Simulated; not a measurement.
# GeO2 (singlet): one geometry, many settings at a displaced geometry (v2), part 2 of 2

Gaussian basis; the settings change from run to run.

### Step 9. CISD/cc-pVDZ

in.yaml reads:

```yaml
crystal:
  periodic: [false, false, false]
  atoms:
    - {symbol: Ge, position_ang: [0.084376, 0.005225, 1.540898]}
    - {symbol: O, position_ang: [-0.080498, 0.013599, -0.120509]}
    - {symbol: O, position_ang: [-0.003878, -0.018825, -1.420389]}
basis:
  gaussian: {orbitals: cc-pVDZ}
correlation: {active_space: {ras: {orbitals: [8, 0, 31], electrons: 16, max_holes: 2, max_particles: 2}, fixed_orbitals: true}}
scf: {lower_state_search: off}
output: {forces: true}
```

On the command line:

```sh
dft run in.yaml --threads 1 --pin off --events-out ev --progress --plain --max-ram 2393MiB
```

The log of the run:

```text
Functional definition: HF
  name "HF"
  cite "Fock, Z. Phys. 61, 126 (1930) doi:10.1007/BF01340294"
  parent pbe
  exchange = exact_x
  correlation = 0
these checks for a lower state are left out or cut short: starts, cluster_reference, orbital_swaps, neighbouring_geometries, increment
591 factors; integrals over basis functions are off by at most 6.4e-4 eV
mean field evaluation 1: about -60536.7778 eV, gradient 3.9e1 eV
mean field evaluation 2: about -60537.0269 eV, gradient 3.9e1 eV
mean field evaluation 4: about -60541.4652 eV, gradient 6.6e0 eV
mean field evaluation 8: about -60541.6574 eV, gradient 1.8e0 eV
mean field evaluation 16: about -60541.6764 eV, gradient 1.5e-6 eV
mean field -60541.67644470 eV, -2224.8655727207 hartree, gradient 1.9e-6 eV, S^2 0.000000; 0 other end points of the search recorded, 0 dependent functions left out
reference -60541.67644470 eV, -2224.8655727207 hartree; 24, 24 occupied and 31, 31 virtual orbitals, 591 factors
state -60553.11321740 eV, -2225.2858663653 hartree
the calculation of the forces begins
Total energy: -60553.11321740 eV, -2225.2858663653 hartree
Atom 0 at     0.084376     0.005225     1.540898 Å, force    -0.092144     0.025054     0.551007 eV/Å
Atom 1 at    -0.080498     0.013599    -0.120509 Å, force     0.254620    -0.049969    -0.123740 eV/Å
Atom 2 at    -0.003878    -0.018825    -1.420389 Å, force    -0.162476     0.024914    -0.427267 eV/Å
Dipole moment:     0.079526    -0.000114     1.086394 e Å
Checks for a lower state left out: starts, cluster_reference, orbital_swaps, neighbouring_geometries, increment
```

Run time: 3.4 s. Hardware: 1 thread of Arm Neoverse V2, shared host.

From the report: 45,213 determinants.

### Step 10. BCCD(T) on UHF/6-31G

in.yaml reads:

```yaml
crystal:
  periodic: [false, false, false]
  atoms:
    - {symbol: Ge, position_ang: [0.084376, 0.005225, 1.540898]}
    - {symbol: O, position_ang: [-0.080498, 0.013599, -0.120509]}
    - {symbol: O, position_ang: [-0.003878, -0.018825, -1.420389]}
basis:
  gaussian: {orbitals: 6-31G}
magnetization: {spin_polarized: true, initial_magnetization: 0}
correlation: {method: bccd_t, electrons: outside_noble_gas}
scf: {lower_state_search: light}
```

The command is unchanged.

The log of the run:

```text
Functional definition: HF
  name "HF"
  cite "Fock, Z. Phys. 61, 126 (1930) doi:10.1007/BF01340294"
  parent pbe
  exchange = exact_x
  correlation = 0
408 factors; integrals over basis functions are off by at most 5.6e-4 eV
mean field evaluation 1: about -60527.3165 eV, gradient 2.7e1 eV
mean field evaluation 2: about -60527.3360 eV, gradient 2.7e1 eV
mean field evaluation 4: about -60531.7482 eV, gradient 4.9e0 eV
mean field evaluation 8: about -60531.9773 eV, gradient 7.7e-2 eV
mean field evaluation 16: about -60531.9759 eV, gradient 2.2e-3 eV
mean field evaluation 32: about -60531.9782 eV, gradient 2.7e-1 eV
mean field evaluation 64: about -60533.0126 eV, gradient 5.8e-1 eV
mean field evaluation 96: about -60533.0213 eV, gradient 1.1e-4 eV
mean field evaluation 128: about -60532.8882 eV, gradient 3.1e0 eV
mean field evaluation 160: about -60531.9759 eV, gradient 2.6e-4 eV
mean field evaluation 192: about -60532.6624 eV, gradient 2.5e-2 eV
mean field evaluation 224: about -60533.0183 eV, gradient 3.3e-2 eV
mean field evaluation 256: about -60532.6632 eV, gradient 2.6e-1 eV
mean field evaluation 288: about -60533.0212 eV, gradient 2.3e-2 eV
mean field evaluation 320: about -60533.0213 eV, gradient 7.4e-3 eV
mean field evaluation 352: about -60532.6910 eV, gradient 8.1e-4 eV
mean field evaluation 384: about -60533.0175 eV, gradient 1.1e-2 eV
mean field evaluation 416: about -60531.9695 eV, gradient 3.4e-1 eV
mean field evaluation 448: about -60533.0192 eV, gradient 2.5e-1 eV
mean field evaluation 480: about -60531.9999 eV, gradient 7.4e-1 eV
mean field evaluation 512: about -60531.0309 eV, gradient 1.4e1 eV
mean field evaluation 544: about -60533.0175 eV, gradient 2.3e-3 eV
mean field evaluation 576: about -60532.6910 eV, gradient 1.3e-2 eV
mean field evaluation 608: about -60532.6356 eV, gradient 1.5e0 eV
mean field evaluation 640: about -60533.0158 eV, gradient 2.6e-1 eV
mean field evaluation 672: about -60529.4925 eV, gradient 3.1e0 eV
mean field evaluation 704: about -60527.3800 eV, gradient 2.1e-4 eV
mean field evaluation 736: about -60527.0198 eV, gradient 5.4e-1 eV
mean field evaluation 768: about -60527.3292 eV, gradient 7.6e-3 eV
mean field evaluation 800: about -60525.7679 eV, gradient 9.8e0 eV
mean field evaluation 832: about -60525.8712 eV, gradient 1.5e0 eV
mean field evaluation 864: about -60525.5829 eV, gradient 6.3e0 eV
mean field evaluation 896: about -60526.8091 eV, gradient 3.5e0 eV
mean field evaluation 928: about -60532.6620 eV, gradient 1.1e0 eV
mean field evaluation 960: about -60532.6630 eV, gradient 2.2e-1 eV
mean field evaluation 992: about -60533.0209 eV, gradient 1.1e-1 eV
mean field evaluation 1024: about -60533.0168 eV, gradient 1.3e-1 eV
mean field evaluation 1056: about -60529.0819 eV, gradient 2.7e-1 eV
mean field evaluation 1088: about -60529.0632 eV, gradient 9.1e-3 eV
mean field evaluation 1120: about -60531.9778 eV, gradient 1.4e-1 eV
mean field evaluation 1152: about -60533.0069 eV, gradient 4.2e-1 eV
mean field evaluation 1184: about -60532.6885 eV, gradient 4.0e-1 eV
mean field evaluation 1216: about -60532.6835 eV, gradient 4.2e-1 eV
mean field evaluation 1248: about -60532.9833 eV, gradient 8.0e-1 eV
mean field evaluation 1280: about -60530.5581 eV, gradient 5.6e0 eV
mean field evaluation 1312: about -60531.9848 eV, gradient 1.3e0 eV
mean field evaluation 1344: about -60532.7918 eV, gradient 1.8e0 eV
mean field evaluation 1376: about -60533.0175 eV, gradient 6.2e-4 eV
mean field evaluation 1408: about -60529.9420 eV, gradient 1.8e1 eV
mean field evaluation 1440: about -60532.6910 eV, gradient 3.2e-3 eV
mean field evaluation 1472: about -60529.3296 eV, gradient 1.1e1 eV
mean field evaluation 1504: about -60531.9347 eV, gradient 2.8e0 eV
mean field evaluation 1536: about -60531.9776 eV, gradient 3.4e-2 eV
mean field evaluation 1568: about -60533.0175 eV, gradient 1.3e-2 eV
mean field evaluation 1600: about -60533.0175 eV, gradient 3.1e-3 eV
mean field evaluation 1632: about -60532.6910 eV, gradient 8.9e-3 eV
mean field evaluation 1664: about -60533.0213 eV, gradient 1.1e-2 eV
mean field evaluation 1696: about -60528.6296 eV, gradient 5.8e0 eV
mean field evaluation 1728: about -60524.5798 eV, gradient 1.4e1 eV
mean field -60533.02132982 eV, -2224.5475031155 hartree, gradient 3.8e-10 eV, S^2 0.933353; 22 other end points of the search recorded, 0 dependent functions left out
determinant -60533.02132982 eV, -2224.5475031155 hartree, with singles and doubles -60540.73033544 eV, -2224.8308038465 hartree
determinant -60533.01746855 eV, -2224.5473612163 hartree, with singles and doubles -60540.74316036 eV, -2224.8312751535 hartree
determinant -60532.69101566 eV, -2224.5353642939 hartree, with singles and doubles -60539.69155438 eV, -2224.7926293469 hartree
determinant -60532.66238564 eV, -2224.5343121600 hartree, with singles and doubles -60539.64339598 eV, -2224.7908595583 hartree
determinant -60531.97959231 eV, -2224.5092199681 hartree, with singles and doubles -60540.98356819 eV, -2224.8401099784 hartree
determinant -60531.97590409 eV, -2224.5090844284 hartree, with singles and doubles -60540.99340518 eV, -2224.8404714810 hartree
determinant -60533.02132982 eV, -2224.5475031155 hartree, with singles and doubles -60541.00310418 eV, -2224.8408279128 hartree
determinant -60533.01746855 eV, -2224.5473612163 hartree, with singles and doubles -60541.00944201 eV, -2224.8410608237 hartree
determinant -60531.97959231 eV, -2224.5092199681 hartree, with singles and doubles -60541.00590730 eV, -2224.8409309257 hartree
determinant -60531.97590409 eV, -2224.5090844284 hartree, with singles and doubles -60541.00180570 eV, -2224.8407801947 hartree
16 core orbitals not correlated: weight in the atoms' cores, before any rotation towards them, 0.971 or more for the frozen orbitals, at most 0.020 for the correlated occupied ones
reference -60531.97959231 eV, -2224.5092199681 hartree; 8, 8 occupied and 23, 23 virtual orbitals, 408 factors
second order -9.08036600 eV of doubles, -0.00000000 eV of singles
cycle   1  -8.45707267 eV  change    5.7e-1 eV  update   1.5e-1
cycle   2  -8.85529067 eV  change   -4.0e-1 eV  update   6.5e-2
cycle   3  -8.78818187 eV  change    6.7e-2 eV  update   2.2e-2
cycle   4  -8.83693655 eV  change   -4.9e-2 eV  update   1.9e-2
cycle   5  -8.81774152 eV  change    1.9e-2 eV  update   6.3e-3
cycle   6  -8.82508775 eV  change   -7.3e-3 eV  update   6.3e-3
cycle   7  -8.82823887 eV  change   -3.2e-3 eV  update   4.8e-3
cycle   8  -8.83126429 eV  change   -3.0e-3 eV  update   3.7e-3
cycle   9  -8.82671229 eV  change    4.6e-3 eV  update   2.9e-3
cycle  10  -8.82579289 eV  change    9.2e-4 eV  update   1.3e-3
cycle  11  -8.82473977 eV  change    1.1e-3 eV  update   7.1e-4
cycle  12  -8.82428671 eV  change    4.5e-4 eV  update   2.8e-4
cycle  13  -8.82405266 eV  change    2.3e-4 eV  update   1.2e-4
cycle  14  -8.82424732 eV  change   -1.9e-4 eV  update   7.5e-5
cycle  15  -8.82406599 eV  change    1.8e-4 eV  update   5.4e-5
cycle  16  -8.82411667 eV  change   -5.1e-5 eV  update   4.5e-5
cycle  17  -8.82410670 eV  change    1.0e-5 eV  update   4.2e-5
cycle  18  -8.82410693 eV  change   -2.3e-7 eV  update   3.9e-5
cycle  19  -8.82411814 eV  change   -1.1e-5 eV  update   3.6e-5
cycle  20  -8.82413043 eV  change   -1.2e-5 eV  update   3.4e-5
cycle  21  -8.82411303 eV  change    1.7e-5 eV  update   3.1e-5
cycle  22  -8.82411137 eV  change    1.7e-6 eV  update   2.8e-5
cycle  23  -8.82410416 eV  change    7.2e-6 eV  update   2.4e-5
cycle  24  -8.82411391 eV  change   -9.8e-6 eV  update   2.0e-5
perturbative correction -0.84832269 eV, -0.0311752840 hartree
Total energy: -60541.65202892 eV, -2224.8646754571 hartree
```

Run time: 25 s. Hardware: 1 thread of Arm Neoverse V2, shared host.

From the report: ⟨S²⟩ of the determinant 0.091 (pure singlet: 0.00); correlation -9.6724 eV; largest double amplitude 0.11.

### Step 11. The runs in one table

 † marks a result that the program doubts.

| level | correlated | functions | energy (eV) | time |
| --- | --- | --- | --- | --- |
| MP2 on UHF/cc-pVDZ (relativity set) | valence | 55 | -61022.3767 | 14 s |
| MP2 on RHF/cc-pVDZ | outside noble gas | 55 | -60554.7121 | 1.4 s |
| BCCD(T)/cc-pVDZ (on PBE0 orbitals) † | outside noble gas | 55 | -60555.4114 | 13 s |
| CCSD on UHF/6-31G † | valence | 47 | -60544.9430 | 30 s |
| NEVPT4(SD)(8,5)/STO-3G | valence | 28 | -59850.3152 | 3.4 s |
| CASCI(6,4)/STO-3G (beside a point charge) |  | 28 | -59845.6083 | 0.48 s |
| CASSCF(4,7)/cc-pVDZ |  | 55 | -60544.0839 | 8.5 s |
| CISD/cc-pVDZ | outside noble gas | 55 | -60553.1132 | 3.4 s |
| BCCD(T) on UHF/6-31G | outside noble gas | 47 | -60541.6520 | 25 s |

### Step 12. Outcome

What follows sums up all 2 parts.

| quantity | value |
| --- | --- |
| runs | 9 |
| quickest | CASCI(6,4)/STO-3G (beside a point charge), 0.48 s |
| slowest | CCSD on UHF/6-31G †, 30 s |

**Reading.** Total energies in different bases, with other cores or another treatment of relativity can't be set against each other. CCSD on UHF/6-31G † took 62 times as long as CASCI(6,4)/STO-3G (beside a point charge); the jobs differ in more than the method.
